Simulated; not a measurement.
# ScS4: one candidate of a structure search, part 2 of 4

The task: take a trial cell of ScS4 to zero force and stress.

DFT PBE, scalar-relativistic, plane waves, PAW. The steps go on from the part before.

**5. A run with other settings**

File input.yaml:

```yaml
crystal:
  lattice:
    - [-3.02196406, 3.02196406, 3.02196406]
    - [3.02196406, -3.02196406, 3.02196406]
    - [3.02196406, 3.02196406, -3.02196406]
  atoms:
    - { symbol: Sc, position: [0.0, 0.0, 0.0] }
    - { symbol: S, position: [0.0, 0.0, 0.5] }
    - { symbol: S, position: [0.0, 0.5, 0.0] }
    - { symbol: S, position: [0.5, 0.0, 0.0] }
    - { symbol: S, position: [0.5, 0.5, 0.5] }
basis:
  ecutwfc: "30 meV"
kpoints:
  mp_grid: { grid: [10, 10, 10] }
hamiltonian:
  xc: pbe
scf:
  occupations: { method: gaussian, width: 0.1 }
  max_iter: 75
output:
  forces: true
  eigenvalues: true
  stress: true
relax:
  adjacent_minimum: "off"
  f_tol: 0.01
  max_steps: 80
  cell: { stress_tol: 0.05 }
```

The run is started by

```bash
dft run input.yaml --threads 1 --pin off --max-ram 2560MiB --backend cpu --events-out ev --progress --plain --runs-dir out
```

Log:

```text
Error: inconsistent input (basis.ecutwfc, kpoints): the smallest per-k basis holds n_pw = 0 plane waves (k-point 1, counted from 0 among those solved) but the deck needs at least 19 band(s) per channel, and no run solves more bands than the smallest per-k basis has plane waves; raise basis.ecutwfc until the smallest per-k basis, which caps the automatic band count, holds at least 19 plane waves
```

It took 0.08 s on 1 thread of AMD EPYC 7B13 (Zen 3), shared host; peak memory 0.094 GiB.

**6. Diagnosis**

The program refused the input before any cycle. The line that matters: «inconsistent input (basis.ecutwfc, kpoints): the smallest per-k basis holds n_pw = 0 plane waves (k-point 1, counted from 0 among those solved) but the deck needs at least 19 band(s) per channel ...»

Look at the input: basis.ecutwfc is 30 meV. The unit is at fault. At this value the smallest basis holds 0 plane waves, fewer than the 19 bands to be solved.

The cure: set basis.ecutwfc to 420.

**7. The kicked end on a coarse mesh**

The end of the kicked run is made exact in the group found at a tolerance of 0.05 Å and reduced to its primitive cell.

File input.yaml:

```yaml
crystal:
  lattice:
    - [5.0912175346, 0.0, 0.0]
    - [2.2814506888, 4.5588351681, 0.0]
    - [1.9078798768, -0.0465427824, 9.5132561969]
  atoms:
    - { symbol: Sc, position: [0.6058868498, 0.4618691248, 0.5225603645] }
    - { symbol: Sc, position: [0.9463503234, 0.9919069698, 0.992494415] }
    - { symbol: S, position: [0.6856730691, 0.2663435511, 0.7719635062] }
    - { symbol: S, position: [0.2123275711, 0.8565622425, 0.2127924929] }
    - { symbol: S, position: [0.9078420233, 0.4958469793, 0.0415985807] }
    - { symbol: S, position: [0.6051612474, 0.967492536, 0.4650574601] }
    - { symbol: S, position: [0.4106609492, 0.0006983512, 0.038331378] }
    - { symbol: S, position: [0.1286913596, 0.4506967573, 0.4651757562] }
    - { symbol: S, position: [0.299398942, 0.6481469026, 0.7733579779] }
    - { symbol: S, position: [0.698007665, 0.3604365852, 0.2166680682] }
basis:
  ecutwfc: 420
kpoints:
  mp_grid: { grid: [4, 4, 2] }
hamiltonian:
  xc: pbe
scf:
  occupations: { method: gaussian, width: 0.1 }
  lower_state_search: "off"
output:
  forces: true
  stress: true
  eigenvalues: true
```

The run is started by

```bash
dft run input.yaml --threads 1 --pin off --max-ram 2560MiB --backend cpu --events-out ev --progress --plain --runs-dir out
```

Log (excerpt; [...] marks lines left out):

```text
[...]
SCF converged after 9 iterations
Free energy (F): -11493.995842 eV
[...]
E sigma→0 (E₀):  -11493.990402 eV
Entropy (-TS):   -0.010880 eV (-1.088 meV/atom)
Fermi energy:    5.945609 eV
[...]
--- Forces (eV/Å), atoms counted from 1 ---
  atom   1  Sc    -0.03403686    -0.03976067     0.03545132
  atom   2  Sc    -0.02453403    -0.02191014    -0.04830964
  atom   3  S      0.19176881    -0.28546896     0.03347763
[...]
  atom   5  S      0.07500221     0.02487479    -0.08936364
  atom   6  S      0.02306524     0.07151062     0.03117113
  atom   7  S      0.07017750     0.02241191    -0.11398491
  atom   8  S      0.01429514    -0.06938699     0.06956530
[...]
--- Stress (GPa, compression-positive) ---
        0.356594       0.163164       0.397105
        0.163164      -0.009430      -0.076901
        0.397105      -0.076901       0.635503
  P = ⅓ Tr σ = 0.3276 GPa (3.276 kbar)
--- Band table (eV; the first three rows and the last of 20) ---
[...]
```

It took 12 s on 1 thread of AMD EPYC 7B13 (Zen 3), shared host; peak memory 0.49 GiB.

The probe gives pressure 0.3 GPa, largest force 0.35 eV/Å, gap on this mesh none (metal). A guess like this is first relaxed loosely on the coarse mesh.

(Continued in part 3 of 4.)
